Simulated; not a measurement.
# PdAu4O3: a closer look at a trial structure

Aim: for this structure of PdAu4O3, compute bands, density of states and charges.

Computed with an electronic-structure code (DFT PBE, scalar-relativistic, plane waves, PAW, unless a step's input says otherwise).

1 further run of the same task is left out (set aside as unsound or not needed).

## Step 1: Starting point

Symmetry: P-43m, No. 215, cubic system. Conventional cell: a = 5.337 Å, b = 5.337 Å, c = 5.337 Å, α = 90.00°, β = 90.00°, γ = 90.00°. Pd (site symmetry -43m) has 4 Au at 2.71 Å as nearest neighbours. Au (site symmetry 3m) is surrounded by 3 O at 2.21 Å. O (site symmetry -42m) is surrounded by 4 Au at 2.21 Å.

As a file:

```
Pd Au O
1.0
     5.33679    0.00000    0.00000
     0.00000    5.33679    0.00000
     0.00000    0.00000    5.33679
Pd Au O
1 4 3
Direct
  0.00000 0.00000 0.00000
  0.70686 0.70686 0.29314
  0.70686 0.29314 0.70686
  0.29314 0.70686 0.70686
  0.29314 0.29314 0.29314
  0.50000 0.50000 0.00000
  0.50000 0.00000 0.50000
  0.00000 0.50000 0.50000
```

It is the end of an earlier relaxation with the same method, from a database cell with other species swapped in; it needn't be the stable form of this composition. At a tolerance of 0.05 Å it has space group P-43m (No. 215); it has 19.00 Å³/atom, an uncorrected energy of +0.68 eV/atom over the elements.

## Step 2: Electronic structure at the relaxed geometry

input.yaml reads:

```yaml
crystal:
  lattice:
    - [5.3367883796, 0.0, 0.0]
    - [0.0, 5.3367883796, 0.0]
    - [0.0, 0.0, 5.3367883796]
  atoms:
    - { symbol: Pd, position: [0.0, 0.0, 0.0] }
    - { symbol: Au, position: [0.7068644861, 0.7068644861, 0.2931355139] }
    - { symbol: Au, position: [0.7068644861, 0.2931355139, 0.7068644861] }
    - { symbol: Au, position: [0.2931355139, 0.7068644861, 0.7068644861] }
    - { symbol: Au, position: [0.2931355139, 0.2931355139, 0.2931355139] }
    - { symbol: O, position: [0.5, 0.5, 0.0] }
    - { symbol: O, position: [0.5, 0.0, 0.5] }
    - { symbol: O, position: [0.0, 0.5, 0.5] }
basis:
  ecutwfc: 420
kpoints:
  mp_grid: { grid: [8, 8, 8] }
  band_path:
    path:
      - [[0.0, 0.0, 0.0], [0.0, 0.5, 0.0], [0.5, 0.5, 0.0], [0.0, 0.0, 0.0], [0.5, 0.5, 0.5], [0.0, 0.5, 0.0]]
      - [[0.5, 0.5, 0.5], [0.5, 0.5, 0.0]]
    npoints: 14
hamiltonian:
  xc: pbe
scf:
  occupations: { method: gaussian, width: 0.1 }
  n_extra_bands: 20
output:
  forces: true
  stress: true
  eigenvalues: true
  populations: true
  dos: { projected: true, de: 0.02, nscf_kmesh: { grid: [10, 10, 10] } }
  bader: true
  write_density: true
  write_potential: true
  elf: true
  volumetric_format: npy
```

The run is started by

```
dft run input.yaml --threads 1 --pin off --max-ram 2048MiB --backend cpu --events-out ev --progress --plain --runs-dir out
```

The program printed:

```text
Warning: RAYON_NUM_THREADS=1 ignored (pool sized by the plan → 1); use --threads N
scf.n_extra_bands = 20 over 56 filled bands (N_el = 112.0): the run solves 76 bands
Engine: dft, aarch64-unknown-linux-gnu
Pseudopotentials: kind: paw
Pseudopotential: Pd, paw, valence charge 18, recommended cutoff 420 eV (normal), Pd.paw
Pseudopotential: Au, paw, valence charge 19, recommended cutoff 420 eV (normal), Au.paw
Pseudopotential: O, paw, valence charge 6, recommended cutoff 420 eV (normal), O.paw
Functional definition: PBE
  parameter kappa = 0.804
  parameter beta = 0.06672455060314922
  exchange = pbe_x(kappa = kappa, mu = beta*pi^2/3)
  correlation = pbe_c(beta = beta)
Crystal: 8 atoms, lattice volume = 151.999 Å³
Basis set: ecut = 420 eV, 2945 PW (Γ), exchange–correlation on 72×72×72 points (8 copies of the dense FFT grid, shifted against one another)
Bands: 76, of which v1, the nominal top of the filled ones, is band 56 counted from 1 (55 counted from 0)
Symmetry: 24 space group operations
Space group: P-43m (ITA 215), of the structure as read, at distance tolerance 5.3e-5 Å
k-points: 35 of 512 (time reversal used)
Non-local potential: Pd, projectors of the file, l = 0: 2, l = 1: 2, l = 2: 2, l = 3: 1
Non-local potential: Au, projectors of the file, l = 0: 3, l = 1: 2, l = 2: 2, l = 3: 1
Non-local potential: O, projectors of the file, l = 0: 2, l = 1: 2, l = 2: 1
PAW form: soft (Blöchl's): semilocal exchange-correlation on the pseudo side does not see the compensation charge
PAW one-centre angular grid: Pd, 590 points (default); XC on 64 Gauss nodes
PAW one-centre angular grid: Au, 590 points (default); XC on 64 Gauss nodes
PAW one-centre angular grid: O, 110 points (default); XC on 64 Gauss nodes
Initial density: superposition of atomic densities (neutral atoms: chi_scale 0, normalization atom), corrected by the library's trained network
Initial wavefunctions: pseudopotential atomic-orbital guess
Functional: x = pbe(κ = 0.804, μ = 0.2195149727645171), c = pbe(β = 0.06672455060314922)
SCF iter   1: F=—  HF=-61259.655348 eV  |F-HF|=—  |Δ(HF+E_count)|=         —  Δρ=1.10e-2  dr2=2.81e-1  ethr=1.77e-3  ⟨swp⟩=5.3  Hψ=9658  notcnv=0  defer=269
preconditioner: auto → LDOS  [metal: Δε(μ)=0.007 eV  Ē_g=11.714 eV  σ=0.100 eV  W_gap=0.04  n_scr=32 (ndim 8)  ℏωp=25.6 eV  f_vac=0.121  D(μ)=13.53/eV (n_scr^D=170)  β→1.0]
SCF iter   2: F=—  HF=-61259.649565 eV  |F-HF|=—  |Δ(HF+E_count)|=   5.78e-3  Δρ=3.68e-3  dr2=3.16e-2  ethr=2.51e-4  ⟨swp⟩=1.1  Hψ=3089  notcnv=0  defer=419
SCF iter   3: F=—  HF=-61259.644727 eV  |F-HF|=—  |Δ(HF+E_count)|=   4.84e-3  Δρ=3.41e-3  dr2=2.79e-2  ethr=2.82e-5  ⟨swp⟩=2.0  Hψ=3594  notcnv=0  defer=419
SCF iter   4: F=—  HF=-61259.642130 eV  |F-HF|=—  |Δ(HF+E_count)|=   2.60e-3  Δρ=5.49e-4  dr2=6.77e-4  ethr=2.49e-5  ⟨swp⟩=2.1  Hψ=2883  notcnv=0  defer=419
SCF iter   5: F=—  HF=-61259.642147 eV  |F-HF|=—  |Δ(HF+E_count)|=   1.67e-5  Δρ=2.04e-4  dr2=6.58e-5  ethr=6.05e-7  ⟨swp⟩=2.3  Hψ=3231  notcnv=0  defer=419
SCF iter   6: F=—  HF=-61259.642201 eV  |F-HF|=—  |Δ(HF+E_count)|=   5.43e-5  Δρ=1.34e-4  dr2=3.54e-5  ethr=5.88e-8  ⟨swp⟩=1.7  Hψ=2728  notcnv=0  defer=419
SCF iter   7: F=—  HF=-61259.642197 eV  |F-HF|=—  |Δ(HF+E_count)|=   4.00e-6  Δρ=7.85e-5  dr2=1.29e-5  ethr=3.16e-8  ⟨swp⟩=1.0  Hψ=2198  notcnv=0  defer=419
SCF iter   8: F=—  HF=-61259.642195 eV  |F-HF|=—  |Δ(HF+E_count)|=   2.10e-6  Δρ=1.92e-5  dr2=8.78e-7  ethr=1.15e-8  ⟨swp⟩=2.2  Hψ=3012  notcnv=0  defer=419
SCF iter   9: F=-61259.642195 eV  HF=-61259.642195 eV  |F-HF|=7.42e-8  |Δ(HF+E_count)|=   1.23e-8  Δρ=7.57e-6  dr2=9.10e-8  ethr=8.93e-11  ⟨swp⟩=13.9  Hψ=21340  notcnv=0
SCF 1 converged in 9 iterations: F = -61259.642195 eV  dr2 = 9.10e-8
NSCF: frozen V_eff on 86 k-points
NSCF: frozen V_eff on 56 k-points
SCF converged after 9 iterations
Free energy (F): -61259.642195 eV
Harris-Foulkes:  -61259.642195 eV  (|F-HF|=7.42e-8)
Internal energy: -61259.561198 eV  (E = F + TS)
E sigma→0 (E₀):  -61259.601696 eV
Entropy (-TS):   -0.080998 eV (-10.125 meV/atom)
Fermi energy:    10.230270 eV
--- Per-component energies (eV) ---
  E_band       = -1794.999333
  E_kinetic    = 3441.483801
  E_local      = -13760.347883  (includes V_loc(G=0)·N_el)
  E_nonlocal   = 667.965812
  E_hartree    = 5658.447407
  E_xc         = -1288.734269
  E_vxc        = -1576.555538  (∫ρ·V_xc dr)
  E_paw        = -43052.104930  (= ΣΔE_a)
  E_vpaw       = -1884.463607  (= ΣTr[D̂ρ^β])
  E_aug_tail   = 0.012420  (compensation charges beyond the density's cutoff)
  E_ewald      = -12926.283555
  E_smearing   = -0.080998  (= −TS)
  E_closure    = 0.000000  (closes the sum)
  Σ components = -61259.642195   (vs F -61259.642195, Δ=0.00e0)
--- Forces (eV/Å), atoms counted from 1 ---
  atom   1  Pd    -0.00000000    -0.00000000     0.00000000
  atom   2  Au     0.00002480     0.00002480    -0.00002480
  atom   3  Au     0.00002480    -0.00002480     0.00002480
  atom   4  Au    -0.00002480     0.00002480     0.00002480
  atom   5  Au    -0.00002480    -0.00002480    -0.00002480
  atom   6  O      0.00000000     0.00000000    -0.00000000
  atom   7  O      0.00000000     0.00000000    -0.00000000
  atom   8  O     -0.00000000     0.00000000     0.00000000
  max |Σ_I F_I| component: 6.88e-17 eV/Å
--- Stress (GPa, compression-positive) ---
        0.009869       0.000000      -0.000000
        0.000000       0.009869       0.000000
        0.000000       0.000000       0.009869
  P = ⅓ Tr σ = 0.0099 GPa (0.099 kbar)
--- Band table (eV; the first three rows and the last of 35) ---
  k-point 0: bands = ["-94.3121", "-94.3109", "-94.3109", "-94.3109", "-72.5295", "-45.8254", "-45.7984", "-45.7984", "-45.7984", "-45.7732", "-45.7732", "-45.7630", "-45.7630", "-45.7630", "-45.7576", "-45.7576", "-45.7576", "-38.3092", "-38.3092", "-38.3092", "-8.0998", "-7.8032", "-7.8032", "4.2005", "4.2005", "4.2005", "4.5607", "4.5607", "4.5607", "5.2257", "6.2404", "6.2404", "6.2404", "6.6698", "6.6698", "6.7743", "6.7743", "6.7743", "7.7520", "7.7520", "7.7520", "7.7995", "7.7995", "7.8984", "7.8984", "7.8984", "8.4254", "8.4254", "8.4254", "8.5580", "9.4798", "9.4798", "10.2198", "10.2198", "10.2198", "10.4528", "10.4528", "10.4528", "11.2995", "14.1101", "14.1101", "14.1101", "16.2693", "16.2693", "18.1489", "18.1489", "18.1489", "19.7414", "19.7414", "19.7414", "20.9581", "21.5436", "21.5436", "21.5436", "22.9182", "22.9182"]
  k-point 1: bands = ["-94.3120", "-94.3109", "-94.3109", "-94.3109", "-72.5295", "-45.8255", "-45.7984", "-45.7984", "-45.7983", "-45.7731", "-45.7729", "-45.7633", "-45.7631", "-45.7631", "-45.7577", "-45.7575", "-45.7575", "-38.3092", "-38.3092", "-38.3092", "-8.0896", "-7.8129", "-7.8032", "4.1899", "4.2033", "4.2033", "4.5184", "4.6039", "4.6039", "5.2908", "6.1346", "6.1346", "6.2339", "6.5729", "6.7026", "6.7887", "6.7887", "6.8900", "7.5655", "7.7103", "7.7103", "7.7406", "7.9114", "7.9275", "7.9275", "7.9430", "8.4014", "8.5376", "8.5376", "8.6994", "9.4743", "9.5184", "9.9333", "10.1925", "10.1925", "10.4106", "10.4106", "10.4237", "11.6207", "13.7896", "14.1094", "14.1094", "16.4006", "16.6799", "17.8455", "17.9884", "17.9884", "19.7423", "19.9109", "19.9109", "21.1778", "21.2206", "21.7455", "21.7455", "22.3297", "22.7818"]
  k-point 2: bands = ["-94.3120", "-94.3109", "-94.3109", "-94.3109", "-72.5295", "-45.8257", "-45.7984", "-45.7984", "-45.7982", "-45.7730", "-45.7720", "-45.7641", "-45.7634", "-45.7634", "-45.7579", "-45.7572", "-45.7572", "-38.3092", "-38.3092", "-38.3092", "-8.0614", "-7.8400", "-7.8031", "4.1602", "4.2089", "4.2089", "4.4468", "4.7313", "4.7313", "5.4203", "5.8821", "5.8821", "6.2195", "6.4696", "6.7972", "6.8046", "6.8046", "7.0136", "7.4075", "7.5753", "7.6926", "7.6926", "7.9336", "7.9336", "7.9600", "8.1192", "8.3434", "8.7992", "8.7992", "8.9383", "9.4385", "9.5415", "9.6009", "10.1232", "10.1232", "10.2974", "10.2974", "10.3913", "11.9162", "13.5045", "14.1071", "14.1071", "16.7816", "17.0764", "17.5121", "17.7175", "17.7175", "19.7647", "20.1783", "20.1783", "20.3413", "21.2845", "21.9618", "21.9618", "22.1684", "22.9365"]
  k-point 34: bands = ["-94.3120", "-94.3109", "-94.3109", "-94.3109", "-72.5295", "-45.8255", "-45.7990", "-45.7990", "-45.7990", "-45.7679", "-45.7679", "-45.7671", "-45.7671", "-45.7671", "-45.7563", "-45.7563", "-45.7563", "-38.3092", "-38.3092", "-38.3092", "-7.8981", "-7.8981", "-7.8981", "3.9078", "4.3832", "4.3832", "5.1263", "5.1263", "5.1263", "5.3552", "5.3552", "5.3552", "5.6043", "6.5861", "6.5861", "6.5861", "7.1784", "7.1784", "7.1784", "7.3452", "7.3452", "7.7632", "7.7632", "7.7632", "7.9095", "7.9095", "7.9095", "9.2375", "9.2375", "9.7725", "9.7725", "9.7725", "10.0498", "10.0498", "10.0498", "10.3528", "10.4338", "10.4338", "12.9172", "12.9172", "12.9172", "14.1805", "14.4003", "14.4003", "14.4003", "21.9162", "21.9162", "21.9162", "21.9202", "21.9202", "21.9202", "22.1750", "22.9389", "22.9389", "22.9389", "23.2682"]
--- Löwdin populations: 8 sites ---
  site symbol       q [e]
     0     Pd     17.4318
     1     Au     18.3531
     2     Au     18.3531
     3     Au     18.3531
     4     Au     18.3531
     5      O      6.7986
     6      O      6.7986
     7      O      6.7986
  spilling = 0.006785 (of n_electrons = 112.000000)
--- Bader charges: 8 sites ---
  site symbol  charge [e]  shift [e]
     0     Pd      0.1235     0.0006
     1     Au      0.5282     0.0021
     2     Au      0.5282     0.0021
     3     Au      0.5282     0.0021
     4     Au      0.5282     0.0021
     5      O     -0.7454     0.0029
     6      O     -0.7454     0.0029
     7      O     -0.7454     0.0029
  estimated error of the sums over rays = 4.7e-4 e
```

Wall time 4.4 min (1 thread of Arm Neoverse V1, shared host); peak memory 0.81 GiB.

Site by site:

```tsv
atom	Löwdin electrons	Bader charge (e)	Bader volume (Å³)
Pd1	17.43	+0.12	25.1
Au2	18.35	+0.53	22.8
Au3	18.35	+0.53	22.8
Au4	18.35	+0.53	22.8
Au5	18.35	+0.53	22.8
O6	6.80	-0.75	11.9
O7	6.80	-0.75	11.9
O8	6.80	-0.75	11.9
```

The Löwdin counts miss 0.76 of the 112 electrons, which the atomic orbitals do not span, so they are no charges.

From bands.tsv, the levels nearest the Fermi level at the path's corners, in eV from the Fermi level:

```
point  band 53  band 54  band 55  band 56  band 57  band 58  band 59  band 60
    Γ    -0.01    -0.01    -0.01     0.22     0.22     0.22     1.07     3.88
    X    -0.53    -0.23    -0.23    -0.14    -0.14     0.40     1.09     3.87
    M    -0.32    -0.26    -0.19    -0.19     0.04     1.44     1.71     1.71
    Γ    -0.01    -0.01    -0.01     0.22     0.22     0.22     1.07     3.88
    R    -0.18    -0.18    -0.18     0.12     0.20     0.20     2.69     2.69
    X    -0.53    -0.23    -0.23    -0.14    -0.14     0.40     1.09     3.87
    R    -0.18    -0.18    -0.18     0.12     0.20     0.20     2.69     2.69
    M    -0.32    -0.26    -0.19    -0.19     0.04     1.44     1.71     1.71
```

Counts of states by energy window (eV from the Fermi level), total and by projection:

```csv
from,to,total,Pd 4d,Au 6s,Au 5d,O 2p
-6,-5,8.36,0.03,0.43,3.66,4.19
-5,-4,7.97,0.11,0.39,3.81,3.56
-4,-3,9.52,0.69,0.35,8.08,0.27
-3,-2,16.13,1.46,0.57,13.21,0.64
-2,-1,6.11,0.80,0.38,3.43,1.18
-1,0,14.35,6.37,0.20,4.64,2.81
0,1,3.67,0.34,0.50,1.23,1.26
1,2,2.27,0.03,0.82,0.26,0.52
2,3,1.79,0.05,0.95,0.07,0.32
3,4,3.86,0.07,1.57,0.13,0.67
4,5,0.59,0.01,0.07,0.01,0.04
5,6,1.34,0.00,0.13,0.01,0.06
```

Below -6 eV lie 50 or so more states.

Density in a lattice plane of the grid's cell (edges 5.34 and 5.34 Å, at 0.000 of the third edge), which holds Pd and O.

Ten even steps from '0' (0.02 e/Å³) to '9' (13.86 e/Å³):
```
885200000000000000000258
542100000000000000000124
110000000000000000000001
000000000000000000000000
000000000000000000000000
000000000000000000000000
000000000000000000000000
000000000001110000000000
000000000013431000000000
000000000024542000000000
000000000013431000000000
000000000001110000000000
000000000000000000000000
000000000000000000000000
000000000000000000000000
000000000000000000000000
110000000000000000000001
542100000000000000000124
885200000000000000000258
996310000000000000001369
```
Columns run along the first of these edges and rows up along the second, over one cell in 24 and 20 even steps from the bottom left corner. Atoms in the plane (fractional): Pd at (0.00, 0.00), O at (0.50, 0.50).

ELF in the same plane.

Ten even steps from ' ' (0.02) to '@' (0.81):
```
==++****==::....                  ....::==****++
******==--::....                  ....::--==****
**++==--::........              ........::--==++
----::::..........              ..........::::--
..................    ......    ................
....................::--==--::..................
          ..  ....==**%%%%%%**==....  ..        
              ..==##@@@@@@@@@@##==..            
            ..--**@@@@%%##%%@@@@**--..          
            ..--##@@@@**==**@@@@##--..          
            ..--**@@@@%%##%%@@@@**--..          
              ..==##@@@@@@@@@@##==..            
          ..  ....==**%%%%%%**==....  ..        
....................::--==--::..................
..................    ......    ................
----::::..........              ..........::::--
**++==--::........              ........::--==++
******==--::....                  ....::--==****
==++****==::....                  ....::==****++
::--****++--....                  ....--++****--
```
Columns run along the first of these edges and rows up along the second, over one cell in 24 and 20 even steps from the bottom left corner. Atoms in the plane (fractional): Pd at (0.00, 0.00), O at (0.50, 0.50).

Both are smooth fields of the valence electrons: close to the nuclei they are not physical.

The highest ELF values outside the cores: 0.83 in the shell around O, 0.6 Å from O.

## Step 3: Results

| quantity | value |
| --- | --- |
| gap | none (metal) |
| states at the Fermi level | 17.86 per eV per cell |
| Bader charges | Pd +0.12, Au +0.53, O -0.75 e |

**Reading.** There is no gap at this level. Of the projected weight within 0.25 eV of the Fermi level, the largest part is Au 5d (40 %) and O 2p (30 %). Charge transfer between the atoms is moderate (Bader charges up to 0.7 e). These runs have no spin-orbit coupling; with Au it would split and shift bands.
